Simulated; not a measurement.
# C₅H₁₁Cl₂Ga: a spread of methods and bases

Aim: run C₅H₁₁Cl₂Ga under a spread of inputs, and see what each costs and gives.

Method: the settings change from run to run; program: unnamed code, Gaussian basis.

### 1 The relaxed structure

The geometry comes from an earlier relaxation with PBE0-D4 in a triple-zeta def2 set; it is a stationary point, not always the lowest conformer.

SMILES `CC(C)(C)[CH2][Ga]([Cl])[Cl]`, 19 atoms, charge 0, spin multiplicity 1.

Atoms are counted from 1 here; the program's logs count them from 0.

Bond lengths: C1–C2 1.526 Å, C1–H9 1.093 Å, C1–H10 1.093 Å, C1–H11 1.093 Å, C2–C3 1.527 Å, C2–C4 1.529 Å, C2–C5 1.535 Å, C3–H12 1.094 Å, C3–H13 1.098 Å, C3–H14 1.093 Å, C4–H15 1.093 Å, C4–H16 1.093 Å, C4–H17 1.094 Å, C5–Ga6 1.959 Å, C5–H18 1.095 Å, C5–H19 1.094 Å, Ga6–Cl7 2.145 Å, Ga6–Cl8 2.145 Å. Angles: C2–C1–H9 110.5°, C2–C1–H10 110.9°, C2–C1–H11 111.8°, H9–C1–H10 107.8°, H9–C1–H11 107.8°, H10–C1–H11 107.8°, C1–C2–C3 109.7°, C1–C2–C4 109.2°, C1–C2–C5 110.4°, C3–C2–C4 109.2°, C3–C2–C5 109.8°, C4–C2–C5 108.5°, C2–C3–H12 111.4°, C2–C3–H13 111.3°, C2–C3–H14 111.2°, H12–C3–H13 108.2°, H12–C3–H14 107.9°, H13–C3–H14 106.6° and more.

As a file:

```mol
C5H11Cl2Ga
  3D, bonds by distance, orders not assigned

 19 18  0  0  0  0  0  0  0  0999 V2000
    0.1104   -1.6144    0.0482 C   0  0
   -0.1638   -0.1563    0.4032 C   0  0
    1.1386    0.5267    0.8129 C   0  0
   -1.1506   -0.0989    1.5691 C   0  0
   -0.7824    0.5790   -0.7933 C   0  0
    0.4606    0.9289   -2.2670 Ga  0  0
    1.6322   -0.5300   -3.3149 Cl  0  0
    0.7681    2.9133   -3.0198 Cl  0  0
    0.5383   -2.1435    0.9036 H   0  0
   -0.8130   -2.1272   -0.2344 H   0  0
    0.8119   -1.7042   -0.7851 H   0  0
    0.9841    1.5896    1.0184 H   0  0
    1.9007    0.4372    0.0272 H   0  0
    1.5600    0.0686    1.7113 H   0  0
   -1.3495    0.9342    1.8668 H   0  0
   -2.1031   -0.5610    1.2973 H   0  0
   -0.7552   -0.6307    2.4390 H   0  0
   -1.6382    0.0232   -1.1898 H   0  0
   -1.1493    1.5653   -0.4928 H   0  0
  1  2  8  0
  2  3  8  0
  2  4  8  0
  2  5  8  0
  5  6  8  0
  6  7  8  0
  6  8  8  0
  1  9  8  0
  1 10  8  0
  1 11  8  0
  3 12  8  0
  3 13  8  0
  3 14  8  0
  4 15  8  0
  4 16  8  0
  4 17  8  0
  5 18  8  0
  5 19  8  0
M  END
```

### 2 wB97X-V/x2c-TZVPPall

Set apart from the defaults: high accuracy.

File in.yaml:

```yaml
crystal:
  periodic: [false, false, false]
  atoms:
    - {symbol: C, position_ang: [0.110432, -1.614372, 0.048157]}
    - {symbol: C, position_ang: [-0.163772, -0.156298, 0.403223]}
    - {symbol: C, position_ang: [1.138611, 0.526658, 0.812887]}
    - {symbol: C, position_ang: [-1.150554, -0.098851, 1.569133]}
    - {symbol: C, position_ang: [-0.782375, 0.579045, -0.793295]}
    - {symbol: Ga, position_ang: [0.460582, 0.928929, -2.267019]}
    - {symbol: Cl, position_ang: [1.632204, -0.529954, -3.314866]}
    - {symbol: Cl, position_ang: [0.768139, 2.913303, -3.019768]}
    - {symbol: H, position_ang: [0.538275, -2.143541, 0.903623]}
    - {symbol: H, position_ang: [-0.813016, -2.127173, -0.234435]}
    - {symbol: H, position_ang: [0.811901, -1.704219, -0.785056]}
    - {symbol: H, position_ang: [0.984144, 1.589643, 1.018356]}
    - {symbol: H, position_ang: [1.900684, 0.437194, 0.027234]}
    - {symbol: H, position_ang: [1.559977, 0.068613, 1.711299]}
    - {symbol: H, position_ang: [-1.349452, 0.934188, 1.866825]}
    - {symbol: H, position_ang: [-2.103140, -0.560969, 1.297326]}
    - {symbol: H, position_ang: [-0.755209, -0.630704, 2.439017]}
    - {symbol: H, position_ang: [-1.638168, 0.023172, -1.189808]}
    - {symbol: H, position_ang: [-1.149254, 1.565338, -0.492813]}
basis:
  gaussian: {orbitals: x2c-TZVPPall}
hamiltonian: {xc: {name: wB97X-V}}
accuracy: high
output: {forces: true}
```

Started as:

```console
> dft run in.yaml --threads 4 --pin off --events-out ev --progress --plain --max-ram 46080MiB --backend cuda --devices 0, --max-vram 37GiB
```

Log (excerpt; [...] marks lines left out):

```text
Functional definition: wB97X-V
  name "wB97X-V"
  cite "Mardirossian & Head-Gordon, Phys. Chem. Chem. Phys. 16, 9904 (2014) doi:10.1039/C3CP54374A"
  cite "Becke, J. Chem. Phys. 107, 8554 (1997) doi:10.1063/1.475007"
  cite "Vydrov & Van Voorhis, J. Chem. Phys. 133, 244103 (2010) doi:10.1063/1.3521275"
[...]
      + integral(e_c_pw_opposite_spin*poly(b97_u_opposite, cos0, cos1)) + vv10(b, c)
7757 factors; integrals over basis functions are off by at most 1.5e-7 eV
798 factors; integrals over basis functions are off by at most 2.3e-9 eV
[...]
mean field -83381.88046945 eV, -3064.2275889838 hartree, gradient 3.2e-8 eV, S^2 0.000000; 0 other end points of the search recorded, 0 dependent functions left out
[...]
reference -83381.88046921 eV, -3064.2275889750 hartree; 53, 53 occupied and 388, 388 virtual orbitals, 7757 factors
Total energy: -83381.88046921 eV, -3064.2275889750 hartree
Relativity: scalar
Atom 0 at     0.110432    -1.614372     0.048157 Å, force     0.032525    -0.153978    -0.044443 eV/Å
Atom 1 at    -0.163772    -0.156298     0.403223 Å, force    -0.017829     0.014176     0.000905 eV/Å
Atom 2 at     1.138611     0.526658     0.812887 Å, force     0.148109     0.064351     0.040858 eV/Å
Atom 3 at    -1.150554    -0.098851     1.569133 Å, force    -0.088694    -0.001188     0.119038 eV/Å
Atom 4 at    -0.782375     0.579045    -0.793295 Å, force     0.074796     0.121810    -0.300966 eV/Å
Atom 5 at     0.460582     0.928929    -2.267019 Å, force    -0.002473     0.004959    -0.002479 eV/Å
Atom 6 at     1.632204    -0.529954    -3.314866 Å, force    -0.090741     0.125864     0.079236 eV/Å
Atom 7 at     0.768139     2.913303    -3.019768 Å, force    -0.021889    -0.165909     0.058802 eV/Å
Atom 8 at     0.538275    -2.143541     0.903623 Å, force     0.014881    -0.016736     0.030718 eV/Å
Atom 9 at    -0.813016    -2.127173    -0.234435 Å, force    -0.034826    -0.016976    -0.008723 eV/Å
Atom 10 at     0.811901    -1.704219    -0.785056 Å, force     0.022755    -0.005966    -0.019438 eV/Å
Atom 11 at     0.984144     1.589643     1.018356 Å, force    -0.011133     0.040654     0.006001 eV/Å
Atom 12 at     1.900684     0.437194     0.027234 Å, force     0.025721    -0.004872    -0.024765 eV/Å
Atom 13 at     1.559977     0.068613     1.711299 Å, force     0.007758    -0.014982     0.028622 eV/Å
Atom 14 at    -1.349452     0.934188     1.866825 Å, force    -0.004368     0.034866     0.008758 eV/Å
Atom 15 at    -2.103140    -0.560969     1.297326 Å, force    -0.033155    -0.015724    -0.010438 eV/Å
Atom 16 at    -0.755209    -0.630704     2.439017 Å, force     0.011545    -0.015483     0.024167 eV/Å
Atom 17 at    -1.638168     0.023172    -1.189808 Å, force    -0.020407    -0.015361    -0.004785 eV/Å
Atom 18 at    -1.149254     1.565338    -0.492813 Å, force    -0.012576     0.020493     0.018932 eV/Å
Dipole moment:    -0.377524    -0.195550     0.582884 e Å
```

It took 27 s on 1 × H100 (card shared with other runs) with 4 threads of AMD EPYC 7R13, shared host; peak host memory 2.1 GiB.

Largest force 0.333 eV/Å, dipole 3.47 D.

### 3 wB97/cc-pVTZ-DK

This run has atoms shaken by 0.15 Å, a grid of angular degree 23.

File in.yaml:

```yaml
crystal:
  periodic: [false, false, false]
  atoms:
    - {symbol: C, position_ang: [0.211898, -1.738633, -0.045976]}
    - {symbol: C, position_ang: [-0.335776, -0.077985, 0.331559]}
    - {symbol: C, position_ang: [1.005442, 0.547965, 0.619867]}
    - {symbol: C, position_ang: [-0.987485, 0.078143, 1.947263]}
    - {symbol: C, position_ang: [-0.804931, 0.676560, -0.775689]}
    - {symbol: Ga, position_ang: [0.488865, 1.265387, -2.560744]}
    - {symbol: Cl, position_ang: [1.631910, -0.687932, -3.345889]}
    - {symbol: Cl, position_ang: [0.576372, 2.776653, -3.084320]}
    - {symbol: H, position_ang: [0.462266, -2.271036, 0.981775]}
    - {symbol: H, position_ang: [-1.008668, -2.103883, -0.077135]}
    - {symbol: H, position_ang: [0.690051, -1.771144, -0.610051]}
    - {symbol: H, position_ang: [0.991625, 1.229847, 1.093130]}
    - {symbol: H, position_ang: [2.051593, 0.223506, -0.165463]}
    - {symbol: H, position_ang: [1.424687, 0.229254, 1.706111]}
    - {symbol: H, position_ang: [-1.300410, 1.043092, 1.842468]}
    - {symbol: H, position_ang: [-2.117562, -0.645159, 1.117885]}
    - {symbol: H, position_ang: [-0.764772, -0.731685, 2.475552]}
    - {symbol: H, position_ang: [-1.283276, 0.073341, -1.178934]}
    - {symbol: H, position_ang: [-1.240803, 1.649114, -0.732580]}
basis:
  gaussian: {orbitals: cc-pVTZ-DK, final_grid: {core_spheres: 8, valence_spheres: 7, degree: 23}}
hamiltonian: {xc: {name: wB97}}
output: {forces: true}
```

Launched as before.

Log (excerpt; [...] marks lines left out):

```text
Functional definition: wB97
  name "wB97"
  cite "Chai & Head-Gordon, J. Chem. Phys. 128, 084106 (2008) doi:10.1063/1.2834918"
  cite "Becke, J. Chem. Phys. 107, 8554 (1997) doi:10.1063/1.475007"
[...]
  # The coefficients of nought are those of the uniform gas.
[...]
      + integral(e_c_pw_opposite_spin*poly(b97_u_opposite, 1, cos1, cos2, cos3, cos4))
2411 factors; their error is unknown
724 factors; integrals over basis functions are off by at most 3.4e-5 eV
[...]
mean field -83373.52195017 eV, -3063.9204190659 hartree, gradient 6.1e-5 eV, S^2 0.000000; 0 other end points of the search recorded, 0 dependent functions left out
[...]
reference -83373.52193613 eV, -3063.9204185500 hartree; 53, 53 occupied and 362, 362 virtual orbitals, 2411 factors
Total energy: -83373.52193613 eV, -3063.9204185500 hartree
Relativity: scalar
[...]
Atom 9 at    -1.008668    -2.103883    -0.077135 Å, force     3.746077     0.029143    -1.173258 eV/Å
Atom 10 at     0.690051    -1.771144    -0.610051 Å, force    23.241344    -1.890068   -28.215777 eV/Å
Atom 11 at     0.991625     1.229847     1.093130 Å, force    -0.662889    18.776616     8.281606 eV/Å
Atom 12 at     2.051593     0.223506    -0.165463 Å, force    -3.507416     1.725841     2.291069 eV/Å
Atom 13 at     1.424687     0.229254     1.706111 Å, force    -0.220789    -1.680750    -1.989207 eV/Å
Atom 14 at    -1.300410     1.043092     1.842468 Å, force    -0.846611     2.578149     1.622994 eV/Å
Atom 15 at    -2.117562    -0.645159     1.117885 Å, force     2.000531     2.068269     3.143524 eV/Å
Atom 16 at    -0.764772    -0.731685     2.475552 Å, force     1.382872    -2.376875     3.206829 eV/Å
Atom 17 at    -1.283276     0.073341    -1.178934 Å, force    -9.345502    -9.070993    -7.702459 eV/Å
Atom 18 at    -1.240803     1.649114    -0.732580 Å, force    -0.645766     0.527322     0.950545 eV/Å
Dipole moment:    -0.303189     0.793071     0.177777 e Å
```

Wall time 3.1 s (1 × H100 (card shared with other runs) with 4 threads of AMD EPYC 7R13, shared host).

Largest force 44.299 eV/Å, dipole 4.17 D.

### 4 wB97X/cc-pVTZ-DK

Options: charge +1, multiplicity 2, atoms shaken by 0.15 Å.

File in.yaml:

```yaml
crystal:
  periodic: [false, false, false]
  atoms:
    - {symbol: C, position_ang: [0.441352, -1.583270, 0.009238]}
    - {symbol: C, position_ang: [-0.313001, -0.258755, 0.125795]}
    - {symbol: C, position_ang: [1.092198, 0.516485, 0.663170]}
    - {symbol: C, position_ang: [-1.151859, -0.209974, 1.212610]}
    - {symbol: C, position_ang: [-0.839240, 0.420791, -0.689012]}
    - {symbol: Ga, position_ang: [0.586027, 0.969559, -2.149485]}
    - {symbol: Cl, position_ang: [1.476327, -0.524258, -3.258760]}
    - {symbol: Cl, position_ang: [0.777514, 3.249018, -2.989831]}
    - {symbol: H, position_ang: [0.490855, -2.260256, 1.198113]}
    - {symbol: H, position_ang: [-1.074387, -2.024396, -0.320363]}
    - {symbol: H, position_ang: [0.724649, -1.839839, -0.772124]}
    - {symbol: H, position_ang: [0.937137, 1.401005, 1.147648]}
    - {symbol: H, position_ang: [1.617048, 0.350518, -0.100076]}
    - {symbol: H, position_ang: [1.559378, 0.317240, 1.491619]}
    - {symbol: H, position_ang: [-1.672756, 0.867963, 2.118409]}
    - {symbol: H, position_ang: [-2.105333, -0.519154, 1.619279]}
    - {symbol: H, position_ang: [-0.751880, -0.575896, 2.593935]}
    - {symbol: H, position_ang: [-1.611694, 0.028611, -1.173744]}
    - {symbol: H, position_ang: [-1.212523, 1.700596, -0.713254]}
basis:
  gaussian: {orbitals: cc-pVTZ-DK}
total_charge: 1
magnetization: {spin_polarized: true, initial_magnetization: 1}
hamiltonian: {xc: {name: wB97X}}
output: {forces: true}
```

Same command.

Log (excerpt; [...] marks lines left out):

```text
Functional definition: wB97X
  name "wB97X"
  cite "Chai & Head-Gordon, J. Chem. Phys. 128, 084106 (2008) doi:10.1063/1.2834918"
  cite "Becke, J. Chem. Phys. 107, 8554 (1997) doi:10.1063/1.475007"
[...]
  # The coefficients of nought are those of the uniform gas.
[...]
      + exact_x_lr(omega)
[...]
      + integral(e_c_pw_opposite_spin*poly(b97_u_opposite, 1, cos1, cos2, cos3, cos4))
2455 factors; their error is unknown
582 factors; integrals over basis functions are off by at most 2.4e-5 eV
[...]
mean field -83365.62590371 eV, -3063.6302447105 hartree, gradient 9.9e-6 eV, S^2 0.764483; 4 other end points of the search recorded, 0 dependent functions left out
[...]
reference -83365.62586024 eV, -3063.6302431131 hartree; 53, 52 occupied and 362, 363 virtual orbitals, 2455 factors
Total energy: -83365.62586024 eV, -3063.6302431131 hartree
Relativity: scalar
[...]
Atom 9 at    -1.074387    -2.024396    -0.320363 Å, force     3.681089    -0.557781     0.501536 eV/Å
Atom 10 at     0.724649    -1.839839    -0.772124 Å, force     5.924489    -4.310573   -12.676919 eV/Å
Atom 11 at     0.937137     1.401005     1.147648 Å, force    -1.200086     4.160462    -0.876815 eV/Å
Atom 12 at     1.617048     0.350518    -0.100076 Å, force     5.138084    -0.183175    -5.944986 eV/Å
Atom 13 at     1.559378     0.317240     1.491619 Å, force     2.671812    -4.084242     4.529333 eV/Å
Atom 14 at    -1.672756     0.867963     2.118409 Å, force     2.473145    -1.355578    -3.107905 eV/Å
Atom 15 at    -2.105333    -0.519154     1.619279 Å, force    -0.858976    -1.630307    -2.879556 eV/Å
Atom 16 at    -0.751880    -0.575896     2.593935 Å, force     0.258632     0.849128    -3.874416 eV/Å
Atom 17 at    -1.611694     0.028611    -1.173744 Å, force    -3.285451    -2.014257    -2.844360 eV/Å
Atom 18 at    -1.212523     1.700596    -0.713254 Å, force     1.548672    -3.452237     1.054396 eV/Å
Dipole moment:    -0.711937    -0.593940     1.607531 e Å
```

It took 20 s on 1 × H100 (card shared with other runs) with 4 threads of AMD EPYC 7R13, shared host; peak host memory 1.5 GiB.

Largest force 23.821 eV/Å, ⟨S²⟩ 0.764.

### 5 PBE0/aug-cc-pVDZ

Set apart from the defaults: density fitting with def2-universal-jkfit, finite nuclei, D3(BJ) dispersion.

File in.yaml:

```yaml
crystal:
  periodic: [false, false, false]
  atoms:
    - {symbol: C, position_ang: [0.110432, -1.614372, 0.048157]}
    - {symbol: C, position_ang: [-0.163772, -0.156298, 0.403223]}
    - {symbol: C, position_ang: [1.138611, 0.526658, 0.812887]}
    - {symbol: C, position_ang: [-1.150554, -0.098851, 1.569133]}
    - {symbol: C, position_ang: [-0.782375, 0.579045, -0.793295]}
    - {symbol: Ga, position_ang: [0.460582, 0.928929, -2.267019]}
    - {symbol: Cl, position_ang: [1.632204, -0.529954, -3.314866]}
    - {symbol: Cl, position_ang: [0.768139, 2.913303, -3.019768]}
    - {symbol: H, position_ang: [0.538275, -2.143541, 0.903623]}
    - {symbol: H, position_ang: [-0.813016, -2.127173, -0.234435]}
    - {symbol: H, position_ang: [0.811901, -1.704219, -0.785056]}
    - {symbol: H, position_ang: [0.984144, 1.589643, 1.018356]}
    - {symbol: H, position_ang: [1.900684, 0.437194, 0.027234]}
    - {symbol: H, position_ang: [1.559977, 0.068613, 1.711299]}
    - {symbol: H, position_ang: [-1.349452, 0.934188, 1.866825]}
    - {symbol: H, position_ang: [-2.103140, -0.560969, 1.297326]}
    - {symbol: H, position_ang: [-0.755209, -0.630704, 2.439017]}
    - {symbol: H, position_ang: [-1.638168, 0.023172, -1.189808]}
    - {symbol: H, position_ang: [-1.149254, 1.565338, -0.492813]}
basis:
  gaussian: {orbitals: aug-cc-pVDZ, fitting: {mean_field: def2-universal-jkfit}, nuclear_model: gaussian}
hamiltonian: {xc: {name: PBE0}, dispersion: d3bj}
output: {forces: true}
```

The command is unchanged.

Log (excerpt; [...] marks lines left out):

```text
Functional definition: PBE0
  name "PBE0"
  cite "Adamo & Barone, J. Chem. Phys. 110, 6158 (1999) doi:10.1063/1.478522"
  cite "Perdew, Burke & Ernzerhof, Phys. Rev. Lett. 77, 3865 (1996) doi:10.1103/PhysRevLett.77.3865"
  parent pbe
[...]
1095 factors; integrals over basis functions are off by at most 2.3e-1 eV
[...]
mean field -82769.87463852 eV, -3041.7367895295 hartree, gradient 5.6e-5 eV, S^2 0.000000; 0 other end points of the search recorded, 0 dependent functions left out
[...]
reference -82769.87472079 eV, -3041.7367925528 hartree; 53, 53 occupied and 251, 251 virtual orbitals, 1095 factors
Total energy: -82770.38516960 eV, -3041.7555512006 hartree
Atom 0 at     0.110432    -1.614372     0.048157 Å, force    -0.011610     0.081939     0.008331 eV/Å
Atom 1 at    -0.163772    -0.156298     0.403223 Å, force     0.017199    -0.022397     0.002563 eV/Å
[...]
Atom 9 at    -0.813016    -2.127173    -0.234435 Å, force    -0.157003    -0.084808    -0.048387 eV/Å
Atom 10 at     0.811901    -1.704219    -0.785056 Å, force     0.117936    -0.007308    -0.144126 eV/Å
Atom 11 at     0.984144     1.589643     1.018356 Å, force    -0.029341     0.181680     0.034350 eV/Å
Atom 12 at     1.900684     0.437194     0.027234 Å, force     0.120607    -0.015453    -0.139537 eV/Å
Atom 13 at     1.559977     0.068613     1.711299 Å, force     0.071946    -0.078420     0.155207 eV/Å
Atom 14 at    -1.349452     0.934188     1.866825 Å, force    -0.034724     0.181560     0.053128 eV/Å
Atom 15 at    -2.103140    -0.560969     1.297326 Å, force    -0.168344    -0.080450    -0.047900 eV/Å
Atom 16 at    -0.755209    -0.630704     2.439017 Å, force     0.070692    -0.092498     0.146639 eV/Å
Atom 17 at    -1.638168     0.023172    -1.189808 Å, force    -0.151260    -0.108529    -0.078026 eV/Å
Atom 18 at    -1.149254     1.565338    -0.492813 Å, force    -0.065500     0.189283     0.059664 eV/Å
Dipole moment:    -0.379427    -0.203700     0.597982 e Å
```

Wall time 2.6 s (1 × H100 (card shared with other runs) with 4 threads of AMD EPYC 7R13, shared host).

Largest force 0.256 eV/Å, dipole 3.54 D.

### 6 HSE06/def2-mTZVP

Set apart from the defaults: multiplicity 3, atoms shaken by 0.15 Å, density fitting with def2-universal-jkfit, D4 dispersion, high accuracy, the search for lower states set to off.

File in.yaml:

```yaml
crystal:
  periodic: [false, false, false]
  atoms:
    - {symbol: C, position_ang: [0.329815, -1.603140, 0.100564]}
    - {symbol: C, position_ang: [-0.053516, 0.027660, 0.327127]}
    - {symbol: C, position_ang: [0.898593, 0.474523, 0.592827]}
    - {symbol: C, position_ang: [-1.128014, 0.295511, 1.211733]}
    - {symbol: C, position_ang: [-0.877621, 0.587165, -0.839014]}
    - {symbol: Ga, position_ang: [0.560910, 0.981951, -2.380445]}
    - {symbol: Cl, position_ang: [1.842291, -0.697407, -3.315756]}
    - {symbol: Cl, position_ang: [0.735043, 2.807944, -2.969768]}
    - {symbol: H, position_ang: [0.510500, -2.150268, 0.903614]}
    - {symbol: H, position_ang: [-0.746231, -2.044141, -0.064504]}
    - {symbol: H, position_ang: [0.715601, -1.533317, -0.646922]}
    - {symbol: H, position_ang: [1.133821, 1.282554, 1.103989]}
    - {symbol: H, position_ang: [2.165959, 0.381884, -0.000694]}
    - {symbol: H, position_ang: [1.563442, 0.159648, 1.635196]}
    - {symbol: H, position_ang: [-1.332172, 0.913417, 2.079983]}
    - {symbol: H, position_ang: [-1.859316, -0.542309, 1.458334]}
    - {symbol: H, position_ang: [-0.832440, -0.470634, 2.356907]}
    - {symbol: H, position_ang: [-1.415379, 0.213647, -1.190576]}
    - {symbol: H, position_ang: [-1.427125, 1.579930, -0.417346]}
basis:
  gaussian: {orbitals: def2-mTZVP, fitting: {mean_field: def2-universal-jkfit}}
magnetization: {spin_polarized: true, initial_magnetization: 2}
hamiltonian: {xc: {name: HSE06}, dispersion: d4}
accuracy: high
scf: {lower_state_search: off}
```

Started as:

```console
> dft run in.yaml --threads 4 --pin off --events-out ev --progress --plain --max-ram 46080MiB --backend cpu
```

Log (excerpt; [...] marks lines left out):

```text
Functional definition: HSE06
  name "HSE06"
  cite "Heyd, Scuseria & Ernzerhof, J. Chem. Phys. 118, 8207 (2003) doi:10.1063/1.1564060"
  cite "Krukau, Vydrov, Izmaylov & Scuseria, J. Chem. Phys. 125, 224106 (2006) doi:10.1063/1.2404663"
  cite "Heyd & Scuseria, J. Chem. Phys. 120, 7274 (2004) doi:10.1063/1.1668634"
  cite "Ernzerhof & Perdew, J. Chem. Phys. 109, 3313 (1998) doi:10.1063/1.476928"
  cite "Perdew, Burke & Ernzerhof, Phys. Rev. Lett. 77, 3865 (1996) doi:10.1103/PhysRevLett.77.3865"
  parent pbe
[...]
  # The whole range is PBE's own exchange, as in plane waves. The composition of these papers is wPBEh.
[...]
1095 factors; integrals over basis functions are off by at most 5.6e-1 eV
1095 factors; integrals over basis functions are off by at most 3.8e-10 eV
[...]
mean field -82746.58024678 eV, -3040.8807364227 hartree, gradient 1.6e-8 eV, S^2 2.011544; 0 other end points of the search recorded, 0 dependent functions left out
reference -82746.58025176 eV, -3040.8807366055 hartree; 54, 52 occupied and 154, 156 virtual orbitals, 1095 factors
Total energy: -82747.06841319 eV, -3040.8986762071 hartree
Checks for a lower state left out: stability, starts, cluster_reference, orbital_swaps, neighbouring_geometries, increment
```

Wall time 15 s (4 threads of AMD EPYC 7R13, shared host).

⟨S²⟩ 2.012.

(Continued in part 2 of 2.)
